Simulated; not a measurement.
# C3H6AgN: a spread of methods and bases

Aim: run C3H6AgN under a spread of inputs, and see what each costs and gives.

Program: an electronic-structure code, Gaussian basis. Level of theory: the settings change from run to run. These are calculated values, not measurements.

### Step 1. The relaxed structure

The structure was relaxed beforehand with PBE0-D4 in a triple-zeta def2 set. Ag takes a core potential in def2 sets; no spin-orbit term is included.

SMILES `CC#[N+][Ag-][CH3]`, 11 atoms, charge 0, spin multiplicity 1.

Atoms are counted from 1 here; the program's logs count them from 0.

Bond lengths: C1–C2 1.445 Å, C1–H6 1.091 Å, C1–H7 1.091 Å, C1–H8 1.091 Å, C2–N3 1.145 Å, N3–Ag4 2.120 Å, Ag4–C5 2.067 Å, C5–H9 1.093 Å, C5–H10 1.093 Å, C5–H11 1.093 Å. Angles: C2–C1–H6 109.8°, C2–C1–H7 109.8°, C2–C1–H8 109.8°, H6–C1–H7 109.1°, H6–C1–H8 109.1°, H7–C1–H8 109.1°, C1–C2–N3 180.0°, C2–N3–Ag4 179.9°, N3–Ag4–C5 180.0°, Ag4–C5–H9 110.6°, Ag4–C5–H10 110.6°, Ag4–C5–H11 110.6°, H9–C5–H10 108.4°, H9–C5–H11 108.4°, H10–C5–H11 108.4°.

### Step 2. B2PLYP/x2c-TZVPPall

This run has a grid of angular degree 47.

The input, in.yaml:

```yaml
crystal:
  periodic: [false, false, false]
  atoms:
    - {symbol: C, position_ang: [-0.066731, 1.412989, 2.939578]}
    - {symbol: C, position_ang: [-0.033101, 0.785387, 1.638866]}
    - {symbol: N, position_ang: [-0.006568, 0.287865, 0.607802]}
    - {symbol: Ag, position_ang: [0.039606, -0.633582, -1.300507]}
    - {symbol: C, position_ang: [0.083498, -1.532445, -3.161543]}
    - {symbol: H, position_ang: [0.915927, 1.822482, 3.178309]}
    - {symbol: H, position_ang: [-0.800547, 2.220338, 2.941747]}
    - {symbol: H, position_ang: [-0.341555, 0.678162, 3.697736]}
    - {symbol: H, position_ang: [0.405291, -2.573571, -3.077507]}
    - {symbol: H, position_ang: [0.778150, -1.009833, -3.824029]}
    - {symbol: H, position_ang: [-0.908570, -1.514692, -3.619853]}
basis:
  gaussian: {orbitals: x2c-TZVPPall, final_grid: {core_spheres: 20, valence_spheres: 16, degree: 47}}
hamiltonian: {xc: {name: B2PLYP}}
output: {forces: true}
```

Run with:

```
$ dft run in.yaml --threads 4 --pin off --events-out ev --progress --plain --max-ram 10444MiB
```

The program printed, cut to the lines that bear on the results:

```text
Functional definition: B2PLYP
  name "B2PLYP"
  cite "Grimme, J. Chem. Phys. 124, 034108 (2006) doi:10.1063/1.2148954"
  cite "Becke, Phys. Rev. A 38, 3098 (1988) doi:10.1103/PhysRevA.38.3098"
  cite "Lee, Yang & Parr, Phys. Rev. B 37, 785 (1988) doi:10.1103/PhysRevB.37.785"
[...]
1764 factors; integrals over basis functions are off by at most 1.3e-3 eV
[...]
mean field -149315.45756233 eV, -5487.2418557634 hartree, gradient 2.1e-6 eV, S^2 0.000000; 0 other end points of the search recorded, 0 dependent functions left out
18 core orbitals not correlated: weight in the atoms' cores, before any rotation towards them, 1.000 or more for the frozen orbitals, at most 0.000 for the correlated occupied ones
reference -149315.45775476 eV, -5487.2418628352 hartree; 21, 21 occupied and 248, 248 virtual orbitals, 1764 factors
second order -46.41487187 eV of doubles, -0.00000000 eV of singles
[...]
Total energy: -149327.98977017 eV, -5487.7024059068 hartree
Relativity: scalar
Atom 0 at    -0.066731     1.412989     2.939578 Å, force    -0.008897     0.157806     0.327298 eV/Å
Atom 1 at    -0.033101     0.785387     1.638866 Å, force    -0.013426     0.261814     0.542314 eV/Å
Atom 2 at    -0.006568     0.287865     0.607802 Å, force     0.018621    -0.353889    -0.733285 eV/Å
Atom 3 at     0.039606    -0.633582    -1.300507 Å, force     0.000049    -0.004665    -0.009581 eV/Å
Atom 4 at     0.083498    -1.532445    -3.161543 Å, force     0.003300    -0.065171    -0.134990 eV/Å
Atom 5 at     0.915927     1.822482     3.178309 Å, force    -0.112879    -0.042411    -0.017976 eV/Å
Atom 6 at    -0.800547     2.220338     2.941747 Å, force     0.083991    -0.087838     0.009654 eV/Å
Atom 7 at    -0.341555     0.678162     3.697736 Å, force     0.031322     0.089086    -0.077106 eV/Å
Atom 8 at     0.405291    -2.573571    -3.077507 Å, force    -0.032521     0.103742    -0.012344 eV/Å
Atom 9 at     0.778150    -1.009833    -3.824029 Å, force    -0.070319    -0.054819     0.063357 eV/Å
Atom 10 at    -0.908570    -1.514692    -3.619853 Å, force     0.100759    -0.003655     0.042659 eV/Å
Dipole moment:    -0.041423     0.805731     1.669121 e Å
```

Run time: 31 s. Hardware: 4 threads of Arm Neoverse V2, shared host; peak memory 1 GiB.

Largest force 0.814 eV/Å, dipole 8.90 D.

### Step 3. revPBE0/def2-SVP

This run has finite nuclei, D3(BJ) dispersion, high accuracy.

in.yaml: that of step 2 with these lines changed.

```diff
@@ -15,4 +15,5 @@
 basis:
-  gaussian: {orbitals: x2c-TZVPPall, final_grid: {core_spheres: 20, valence_spheres: 16, degree: 47}}
-hamiltonian: {xc: {name: B2PLYP}}
+  gaussian: {orbitals: def2-SVP, nuclear_model: gaussian}
+hamiltonian: {xc: {name: revPBE0}, dispersion: d3bj}
+accuracy: high
 output: {forces: true}
```

Launched as before.

The program printed, cut to the lines that bear on the results:

```text
Functional definition: revPBE0
  name "revPBE0"
  cite "Zhang & Yang, Phys. Rev. Lett. 80, 890 (1998) doi:10.1103/PhysRevLett.80.890"
  cite "Adamo & Barone, J. Chem. Phys. 110, 6158 (1999) doi:10.1063/1.478522"
  cite "Perdew, Burke & Ernzerhof, Phys. Rev. Lett. 77, 3865 (1996) doi:10.1103/PhysRevLett.77.3865"
[...]
2772 factors; integrals over basis functions are off by at most 7.0e-8 eV
[...]
mean field -8692.51197165 eV, -319.4439229619 hartree, gradient 3.9e-8 eV, S^2 0.000000; 0 other end points of the search recorded, 0 dependent functions left out
[...]
reference -8692.51197655 eV, -319.4439231420 hartree; 25, 25 occupied and 92, 92 virtual orbitals, 2772 factors
Total energy: -8692.94043470 eV, -319.4596686885 hartree
Atom 0 at    -0.066731     1.412989     2.939578 Å, force     0.000368    -0.014543    -0.029913 eV/Å
Atom 1 at    -0.033101     0.785387     1.638866 Å, force    -0.021192     0.407331     0.843888 eV/Å
Atom 2 at    -0.006568     0.287865     0.607802 Å, force     0.022743    -0.425328    -0.881471 eV/Å
Atom 3 at     0.039606    -0.633582    -1.300507 Å, force     0.001921    -0.040121    -0.083053 eV/Å
Atom 4 at     0.083498    -1.532445    -3.161543 Å, force    -0.005301     0.110570     0.228879 eV/Å
Atom 5 at     0.915927     1.822482     3.178309 Å, force     0.261053     0.113911     0.073880 eV/Å
Atom 6 at    -0.800547     2.220338     2.941747 Å, force    -0.195277     0.219847     0.011457 eV/Å
Atom 7 at    -0.341555     0.678162     3.697736 Å, force    -0.073288    -0.190064     0.212371 eV/Å
Atom 8 at     0.405291    -2.573571    -3.077507 Å, force     0.090770    -0.305258    -0.005076 eV/Å
Atom 9 at     0.778150    -1.009833    -3.824029 Å, force     0.195169     0.132521    -0.214051 eV/Å
Atom 10 at    -0.908570    -1.514692    -3.619853 Å, force    -0.276965    -0.008866    -0.156912 eV/Å
Dipole moment:    -0.041478     0.806644     1.671016 e Å
```

It took 5.5 s on 4 threads of Arm Neoverse V2, shared host.

Largest force 0.979 eV/Å, dipole 8.91 D.

### Step 4. wPBEh/def2-TZVP

in.yaml: that of step 3 with these lines changed.

```diff
@@ -15,5 +15,4 @@
 basis:
-  gaussian: {orbitals: def2-SVP, nuclear_model: gaussian}
-hamiltonian: {xc: {name: revPBE0}, dispersion: d3bj}
-accuracy: high
+  gaussian: {orbitals: def2-TZVP}
+hamiltonian: {xc: {name: wPBEh}}
 output: {forces: true}
```

Launched as before.

The program printed, cut to the lines that bear on the results:

```text
Functional definition: wPBEh
  name "wPBEh"
  cite "Heyd, Scuseria & Ernzerhof, J. Chem. Phys. 118, 8207 (2003) doi:10.1063/1.1564060"
  cite "Krukau, Vydrov, Izmaylov & Scuseria, J. Chem. Phys. 125, 224106 (2006) doi:10.1063/1.2404663"
  cite "Heyd & Scuseria, J. Chem. Phys. 120, 7274 (2004) doi:10.1063/1.1668634"
  cite "Ernzerhof & Perdew, J. Chem. Phys. 109, 3313 (1998) doi:10.1063/1.476928"
  cite "Perdew, Burke & Ernzerhof, Phys. Rev. Lett. 77, 3865 (1996) doi:10.1103/PhysRevLett.77.3865"
  parent pbe
[...]
1345 factors; their error is unknown
102 factors; integrals over basis functions are off by at most 2.4e-6 eV
[...]
mean field -8694.54203818 eV, -319.5185265308 hartree, gradient 1.7e-5 eV, S^2 0.000000; 0 other end points of the search recorded, 0 dependent functions left out
[...]
Atom 1 at    -0.033101     0.785387     1.638866 Å, force     0.000856    -0.008295    -0.017404 eV/Å
Atom 2 at    -0.006568     0.287865     0.607802 Å, force    -0.001218     0.019538     0.040571 eV/Å
Atom 3 at     0.039606    -0.633582    -1.300507 Å, force    -0.000323     0.002499     0.005257 eV/Å
Atom 4 at     0.083498    -1.532445    -3.161543 Å, force     0.001260    -0.024268    -0.050259 eV/Å
Atom 5 at     0.915927     1.822482     3.178309 Å, force    -0.008669    -0.001794     0.001623 eV/Å
Atom 6 at    -0.800547     2.220338     2.941747 Å, force     0.006415    -0.005077     0.004183 eV/Å
Atom 7 at    -0.341555     0.678162     3.697736 Å, force     0.002350     0.008509    -0.002507 eV/Å
Atom 8 at     0.405291    -2.573571    -3.077507 Å, force    -0.002913     0.010772     0.002274 eV/Å
Atom 9 at     0.778150    -1.009833    -3.824029 Å, force    -0.006221    -0.003166     0.008933 eV/Å
Atom 10 at    -0.908570    -1.514692    -3.619853 Å, force     0.008848     0.001286     0.007121 eV/Å
Dipole moment:    -0.041729     0.811487     1.681049 e Å
```

Wall time 3.3 s (4 threads of Arm Neoverse V2, shared host).

Largest force 0.056 eV/Å, dipole 8.97 D.

### Step 5. revPBE/def2-mTZVPP

in.yaml: that of step 4 with these lines changed.

```diff
@@ -15,4 +15,4 @@
 basis:
-  gaussian: {orbitals: def2-TZVP}
-hamiltonian: {xc: {name: wPBEh}}
+  gaussian: {orbitals: def2-mTZVPP}
+hamiltonian: {xc: {name: revPBE}}
 output: {forces: true}
```

The command is unchanged.

The program printed, cut to the lines that bear on the results:

```text
Functional definition: revPBE
  name "revPBE"
  cite "Zhang & Yang, Phys. Rev. Lett. 80, 890 (1998) doi:10.1103/PhysRevLett.80.890"
  cite "Perdew, Burke & Ernzerhof, Phys. Rev. Lett. 77, 3865 (1996) doi:10.1103/PhysRevLett.77.3865"
[...]
1407 factors; their error is unknown
[...]
mean field -8700.23749908 eV, -319.7278308583 hartree, gradient 5.1e-5 eV, S^2 0.000000; 0 other end points of the search recorded, 0 dependent functions left out
[...]
reference -8700.23756312 eV, -319.7278332119 hartree; 25, 25 occupied and 119, 119 virtual orbitals, 1407 factors
Total energy: -8700.23756312 eV, -319.7278332119 hartree
Atom 0 at    -0.066731     1.412989     2.939578 Å, force    -0.000298    -0.001053    -0.001983 eV/Å
Atom 1 at    -0.033101     0.785387     1.638866 Å, force    -0.039974     0.759167     1.573040 eV/Å
Atom 2 at    -0.006568     0.287865     0.607802 Å, force     0.044897    -0.840587    -1.742056 eV/Å
Atom 3 at     0.039606    -0.633582    -1.300507 Å, force    -0.001264     0.025296     0.052369 eV/Å
Atom 4 at     0.083498    -1.532445    -3.161543 Å, force     0.001215    -0.024051    -0.049785 eV/Å
Atom 5 at     0.915927     1.822482     3.178309 Å, force     0.272006     0.131906     0.103958 eV/Å
Atom 6 at    -0.800547     2.220338     2.941747 Å, force    -0.204713     0.242604     0.038707 eV/Å
Atom 7 at    -0.341555     0.678162     3.697736 Å, force    -0.077270    -0.185674     0.248624 eV/Å
Atom 8 at     0.405291    -2.573571    -3.077507 Å, force     0.083616    -0.263943     0.037795 eV/Å
Atom 9 at     0.778150    -1.009833    -3.824029 Å, force     0.180899     0.144061    -0.156954 eV/Å
Atom 10 at    -0.908570    -1.514692    -3.619853 Å, force    -0.259115     0.012275    -0.103714 eV/Å
Dipole moment:    -0.038832     0.753731     1.561436 e Å
```

Wall time 1.3 s (4 threads of Arm Neoverse V2, shared host).

Largest force 1.935 eV/Å, dipole 8.33 D.

### Step 6. r2SCAN50/def2-mTZVPP

Set apart from the defaults: multiplicity 3, D4 dispersion.

in.yaml: that of step 5 with these lines changed.

```diff
@@ -16,3 +16,4 @@
   gaussian: {orbitals: def2-mTZVPP}
-hamiltonian: {xc: {name: revPBE}}
+magnetization: {spin_polarized: true, initial_magnetization: 2}
+hamiltonian: {xc: {name: r2SCAN50}, dispersion: d4}
 output: {forces: true}
```

Same command.

The program printed, cut to the lines that bear on the results:

```text
Functional definition: r2SCAN50
  name "r2SCAN50"
  cite "Bursch, Neugebauer, Ehlert & Grimme, J. Chem. Phys. 156, 134105 (2022) doi:10.1063/5.0086040"
  cite "Furness, Kaplan, Ning, Perdew & Sun, J. Phys. Chem. Lett. 11, 8208 (2020) doi:10.1021/acs.jpclett.0c02405"
  cite "Furness, Kaplan, Ning, Perdew & Sun, J. Phys. Chem. Lett. 11, 9248 (2020) doi:10.1021/acs.jpclett.0c03077"
  parent r2scan
[...]
1422 factors; integrals over basis functions are off by at most 1.2e-3 eV
[...]
mean field -8690.63153352 eV, -319.3748181354 hartree, gradient 2.9e-10 eV, S^2 2.026054; 4 other end points of the search recorded, 0 dependent functions left out
[...]
reference -8690.63154730 eV, -319.3748186417 hartree; 26, 24 occupied and 118, 120 virtual orbitals, 1422 factors
Total energy: -8690.69414569 eV, -319.3771190900 hartree
[...]
Atom 1 at    -0.033101     0.785387     1.638866 Å, force     0.025921     0.277328     0.996943 eV/Å
Atom 2 at    -0.006568     0.287865     0.607802 Å, force     0.025356    -0.478342    -1.019841 eV/Å
Atom 3 at     0.039606    -0.633582    -1.300507 Å, force     0.017376     0.279190     0.503651 eV/Å
Atom 4 at     0.083498    -1.532445    -3.161543 Å, force    -0.125979    -1.126222    -2.152395 eV/Å
Atom 5 at     0.915927     1.822482     3.178309 Å, force    -0.207640    -0.065001     0.028351 eV/Å
Atom 6 at    -0.800547     2.220338     2.941747 Å, force     0.110116    -0.057885     0.165300 eV/Å
Atom 7 at    -0.341555     0.678162     3.697736 Å, force     0.080134     0.181592    -0.221887 eV/Å
Atom 8 at     0.405291    -2.573571    -3.077507 Å, force     0.000572     0.433855     0.599930 eV/Å
Atom 9 at     0.778150    -1.009833    -3.824029 Å, force    -0.048518     0.262873     0.707891 eV/Å
Atom 10 at    -0.908570    -1.514692    -3.619853 Å, force     0.142208     0.311226     0.648281 eV/Å
Dipole moment:    -0.007964     0.149613     0.349069 e Å
```

Wall time 78 s (4 threads of Arm Neoverse V2, shared host); peak memory 0.7 GiB.

Largest force 2.432 eV/Å, dipole 1.82 D, ⟨S²⟩ 2.026.

(Continued in part 2 of 2.)
